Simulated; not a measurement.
# ZrRh3: response to strain

ZrRh3 is deformed so: equal xy, yz and zx engineering shear strains of +1 %. What stress and forces result, by LAPW, PAW and all-electron datasets made for the crystal?

Computed with an electronic-structure code (DFT PBEsol, scalar-relativistic, unless a step's input says otherwise).

### Step 1. The structure to begin with

The structure is cubic, space group Pm-3m (No. 221). Conventional cell: a = 3.920 Å, b = 3.920 Å, c = 3.920 Å, α = 90.00°, β = 90.00°, γ = 90.00°. Zr (site symmetry m-3m) has 12 Rh at 2.77 Å in its first shell of neighbours. Rh (site symmetry 4/mmm) has 8 Rh at 2.77 Å and 4 Zr at 2.77 Å in its first shell of neighbours.

Structure file:

```cif
data_structure
_symmetry_space_group_name_H-M 'Pm-3m'
_symmetry_Int_Tables_number 221
_cell_length_a 3.9200
_cell_length_b 3.9200
_cell_length_c 3.9200
_cell_angle_alpha 90.000
_cell_angle_beta 90.000
_cell_angle_gamma 90.000
_cell_volume 60.24
loop_
_atom_site_label
_atom_site_type_symbol
_atom_site_symmetry_multiplicity
_atom_site_Wyckoff_symbol
_atom_site_fract_x
_atom_site_fract_y
_atom_site_fract_z
_atom_site_occupancy
Zr1 Zr 1 a 0.00000 0.00000 0.00000 1
Rh1 Rh 3 c 0.00000 0.50000 0.50000 1
```

The file gives the conventional cell by its symmetry; the runs use the cell typed in the input.

Atoms are numbered in the order of the input: Zr1, Rh2, Rh3, Rh4.

### Step 2. The deformed structure

Space group Pm-3m before, R-3m after.

### Step 3. Full-potential LAPW

Contents of input.yaml:

```yaml
crystal:
  lattice:
    - [3.92, 0.0196, 0.0196]
    - [0.0196, 3.92, 0.0196]
    - [0.0196, 0.0196, 3.92]
  atoms:
    - { symbol: Zr, position: [0.0, 0.0, 0.0] }
    - { symbol: Rh, position: [0.0, 0.5, 0.5] }
    - { symbol: Rh, position: [0.5, 0.0, 0.5] }
    - { symbol: Rh, position: [0.5, 0.5, 0.0] }
kpoints:
  mp_grid: { grid: [9, 9, 9] }
  band_path:
    path:
      - [0.0, 0.0, 0.0]
      - [0.5, 0.5, 0.5]
      - [0.5098274679, 0.4901725321, 0.5]
      - [0.5, -0.4901725321, 0.4901725321]
      - [0.5, 0.0, 0.0]
      - [0.0, 0.0, 0.0]
      - [0.4950862661, -0.4950862661, 0.0]
      - [0.5049137339, 0.0, 0.4950862661]
      - [0.5, 0.0, 0.5]
    npoints: 5
scf:
  occupations: { method: fermi_dirac, width: 0.08 }
hamiltonian:
  xc: pbesol
  pseudopotentials: { kind: all_electron, lapw: { basis_error: 0.0005 } }
output:
  forces: true
  stress: true
  eigenvalues: true
```

Command:

```bash
dft run input.yaml --threads 1 --pin off --max-ram 4096MiB --backend cpu --events-out ev --progress --plain --runs-dir out
```

Output, shortened:

```text
LAPW: plane waves up to 8.587 Å⁻¹, error target 5.0e-4 eV per atom; small_component_spin mean_spin; Zr in spheres of 1.379 Å, 30 of its electrons in bands, Dirac shells []; Rh in spheres of 1.379 Å, 27 of its electrons in bands, Dirac shells []
[...]
Pseudopotentials: kind: all_electron
Pseudopotential: Zr, LAPW, valence charge 30, Koelling and Harmon's equation, gaussian nucleus
Pseudopotential: Rh, LAPW, valence charge 27, Koelling and Harmon's equation, gaussian nucleus
Functional definition: PBEsol
[...]
Crystal: 4 atoms, lattice volume = 60.232 Å³
Basis set: ecut = 280.9157272161825 eV, 631 PW (Γ), exchange–correlation at level 2
Bands: 67, of which v1, the nominal top of the filled ones, is band 56 counted from 1 (55 counted from 0)
Symmetry: 12 space group operations
Space group: R-3m (ITA 166), of the structure as read, at distance tolerance 3.9e-5 Å
k-points: 85 of 729
[...]
SCF iter   1: F=—  HF=-488246.711412 eV  |F-HF|=—  |Δ(HF+E_count)|=         —  Δρ=5.20e-2  dr2=2.64e0  ethr=2.38e-3  ⟨swp⟩=2.0  Hψ=35460  notcnv=0
[...]
the basis was enlarged: its passes take 1.5 MiB over the memory plan, 1 of 1 planned eigensolver slots
[...]
SCF iter  11: F=-488244.254128 eV  HF=-488244.254128 eV  |F-HF|=4.78e-8  |Δ(HF+E_count)|=   4.02e-7  Δρ=1.02e-5  dr2=7.46e-8  ethr=1.65e-9  ⟨swp⟩=2.0  Hψ=16795  notcnv=0
[...]
NSCF: frozen V_eff on 41 k-points
SCF converged after 11 iterations
Free energy (F): -488244.254128 eV
[...]
E sigma→0 (E₀):  -488244.218077 eV
Entropy (-TS):   -0.072102 eV (-18.026 meV/atom)
Fermi energy:    22.510878 eV
[...]
--- Forces (eV/Å), atoms counted from 1 ---
  atom   1  Zr     0.00000000     0.00000000     0.00000000
  atom   2  Rh     0.00000000     0.00000000     0.00000000
  atom   3  Rh     0.00000000     0.00000000    -0.00000000
  atom   4  Rh     0.00000000     0.00000000    -0.00000000
[...]
--- Stress (GPa, compression-positive) ---
       -2.570585      -1.562717      -1.562717
       -1.562717      -2.570585      -1.562717
       -1.562717      -1.562717      -2.570585
  P = ⅓ Tr σ = -2.5706 GPa (-25.706 kbar)
--- Band table (eV; the first three rows and the last of 85) ---
[...]
```

Run time: 73 s. Hardware: 1 thread of Intel Xeon 6975P-C (Granite Rapids), shared host; peak memory 1.1 GiB.

Result: pressure -2.57 GPa; no gap.

### Step 4. PAW on the default files

Contents of input.yaml:

```yaml
crystal:
  lattice:
    - [3.92, 0.0196, 0.0196]
    - [0.0196, 3.92, 0.0196]
    - [0.0196, 0.0196, 3.92]
  atoms:
    - { symbol: Zr, position: [0.0, 0.0, 0.0] }
    - { symbol: Rh, position: [0.0, 0.5, 0.5] }
    - { symbol: Rh, position: [0.5, 0.0, 0.5] }
    - { symbol: Rh, position: [0.5, 0.5, 0.0] }
kpoints:
  mp_grid: { grid: [9, 9, 9] }
scf:
  occupations: { method: fermi_dirac, width: 0.08 }
hamiltonian:
  xc: pbesol
  pseudopotentials: { kind: paw }
output:
  forces: true
  stress: true
  eigenvalues: true
  efg: { contact_densities: true }
```

Command:

```bash
dft run input.yaml --threads 1 --pin off --max-ram 4096MiB --backend cpu --events-out ev --progress --plain --runs-dir out
```

Output, shortened:

```text
Zr, Rh: output.efg is read without spin–orbit coupling, which moves field gradients at and beside such atoms by some per cent and up to a factor of two; PAW files take it under magnetization.noncollinear and magnetization.spin_orbit
[...]
Pseudopotentials: kind: paw
Pseudopotential: Zr, paw, valence charge 12, recommended cutoff 420 eV (normal)
Pseudopotential: Rh, paw, valence charge 17, recommended cutoff 420 eV (normal)
[... 1 set-up line as earlier in the session ...]
[...]
Crystal: 4 atoms, lattice volume = 60.232 Å³
Basis set: ecut = 420 eV, 1195 PW (Γ), exchange–correlation on 54×54×54 points (8 copies of the dense FFT grid, shifted against one another)
Bands: 38, of which v1, the nominal top of the filled ones, is band 32 counted from 1 (31 counted from 0)
[... 2 set-up lines as earlier in the session ...]
k-points: 85 of 729
[...]
--- Stress (GPa, compression-positive) ---
       -2.573604      -1.563544      -1.563544
       -1.563544      -2.573604      -1.563544
       -1.563544      -1.563544      -2.573604
  P = ⅓ Tr σ = -2.5736 GPa (-25.736 kbar)
--- PAW observables at the nuclei: V_zz in 10²¹ V/m², potentials from the cell's mean, atoms counted from 1 ---
  atom   1  Zr V_zz =    +0.236549   η = 0.0000   by run symmetry: allowed
            electrostatic potential = -5935.582802 V   contact ρ = 489731.630764 e/Å³
  atom   2  Rh V_zz =    -3.908971   η = 0.2483   by run symmetry: allowed
            electrostatic potential = -7028.139091 V   contact ρ = 788686.536920 e/Å³
  atom   3  Rh V_zz =    -3.908971   η = 0.2483   by run symmetry: allowed
            electrostatic potential = -7028.139091 V   contact ρ = 788686.536920 e/Å³
  atom   4  Rh V_zz =    -3.908971   η = 0.2483   by run symmetry: allowed
            electrostatic potential = -7028.139091 V   contact ρ = 788686.536920 e/Å³
--- Band table (eV; the first three rows and the last of 85) ---
[...]
```

Wall time 5.1 s (1 thread of Intel Xeon 6975P-C (Granite Rapids), shared host); peak memory 0.55 GiB.

Result: pressure -2.57 GPa; no gap; Vzz Zr1 0.24 (η = 0.00), Rh2 -3.91 (η = 0.25) (10²¹ V/m²).

### Step 5. All-electron PAW on datasets made for the crystal

Edit input.yaml of step 4 so:

```diff
@@ -16,3 +16,3 @@
   xc: pbesol
-  pseudopotentials: { kind: paw }
+  pseudopotentials: { kind: all_electron, datasets: crystal }
 output:
```

Command:

```bash
dft run input.yaml --threads 1 --pin off --max-ram 4096MiB --backend cpu --events-out ev --progress --plain --runs-dir out
```

Output, shortened:

```text
[...]
band count auto-derived: 41 (N_el = 63.0; filled up to band 32; 38 by the electrons, moments and atoms)
Zr, Rh: output.efg is read without spin–orbit coupling, which moves field gradients at and beside such atoms by some per cent and up to a factor of two; PAW files take it under magnetization.noncollinear and magnetization.spin_orbit
[...]
[... 1 set-up line as earlier in the session ...]
Pseudopotential: Zr, paw, valence charge 12, recommended cutoff 260 eV (normal), Koelling and Harmon's equation, gaussian nucleus
Pseudopotential: Rh, paw, valence charge 17, recommended cutoff 260 eV (normal), Koelling and Harmon's equation, gaussian nucleus
[... 1 set-up line as earlier in the session ...]
[...]
Crystal: 4 atoms, lattice volume = 60.232 Å³
Basis set: ecut = 260 eV, 589 PW (Γ), exchange–correlation on 48×48×48 points (8 copies of the dense FFT grid, shifted against one another)
[...]
--- Stress (GPa, compression-positive) ---
       -2.570307      -1.562821      -1.562821
       -1.562821      -2.570307      -1.562821
       -1.562821      -1.562821      -2.570307
  P = ⅓ Tr σ = -2.5703 GPa (-25.703 kbar)
--- PAW observables at the nuclei: V_zz in 10²¹ V/m², potentials from the cell's mean, atoms counted from 1 ---
  atom   1  Zr V_zz =    +0.241138   η = 0.0000   by run symmetry: allowed
            electrostatic potential = -5933.691733 V   contact ρ = 489793.884227 e/Å³
  atom   2  Rh V_zz =    -3.937438   η = 0.2477   by run symmetry: allowed
            electrostatic potential = -7026.287567 V   contact ρ = 788708.530359 e/Å³
  atom   3  Rh V_zz =    -3.937438   η = 0.2477   by run symmetry: allowed
            electrostatic potential = -7026.287566 V   contact ρ = 788708.530355 e/Å³
  atom   4  Rh V_zz =    -3.937438   η = 0.2477   by run symmetry: allowed
            electrostatic potential = -7026.287567 V   contact ρ = 788708.530358 e/Å³
--- Band table (eV; the first three rows and the last of 85) ---
[...]
```

Wall time 29 s (1 thread of Intel Xeon 6975P-C (Granite Rapids), shared host); peak memory 1.1 GiB.

Result: pressure -2.57 GPa; no gap; Vzz Zr1 0.24 (η = 0.00), Rh2 -3.94 (η = 0.25) (10²¹ V/m²).

### Step 6. Side by side

Stress (GPa, compression positive):

| method | xx | yy | zz | yz | xz | xy |
| --- | --- | --- | --- | --- | --- | --- |
| LAPW | -2.57 | -2.57 | -2.57 | -1.56 | -1.56 | -1.56 |
| PAW | -2.57 | -2.57 | -2.57 | -1.56 | -1.56 | -1.56 |
| crystal datasets | -2.57 | -2.57 | -2.57 | -1.56 | -1.56 | -1.56 |

```
          method  pressure (GPa)  Vzz Zr1 (10²¹ V/m²)  Vzz Rh2 (10²¹ V/m²)  SCF cycles, by the record's count
            LAPW           -2.57                    –                    –                                 11
             PAW           -2.57                 0.24                -3.91                                  6
crystal datasets           -2.57                 0.24                -3.94                                 11
```

### Step 7. Results

| quantity | value |
| --- | --- |
| pressure | LAPW -2.57, PAW -2.57, crystal datasets -2.57 GPa |
| largest shear or deviatoric stress (LAPW) | 1.56 GPa |

The largest part of the stress beyond the pressure is 1.56 GPa in size; the atoms are carried along and not relaxed. No run of the undeformed cell stands beside it, so pressure and stress hold what the given cell had before the change, as far as its symmetry allows. PAW: stress within 0.01 GPa of LAPW. Crystal datasets: stress within 0.01 GPa of LAPW.
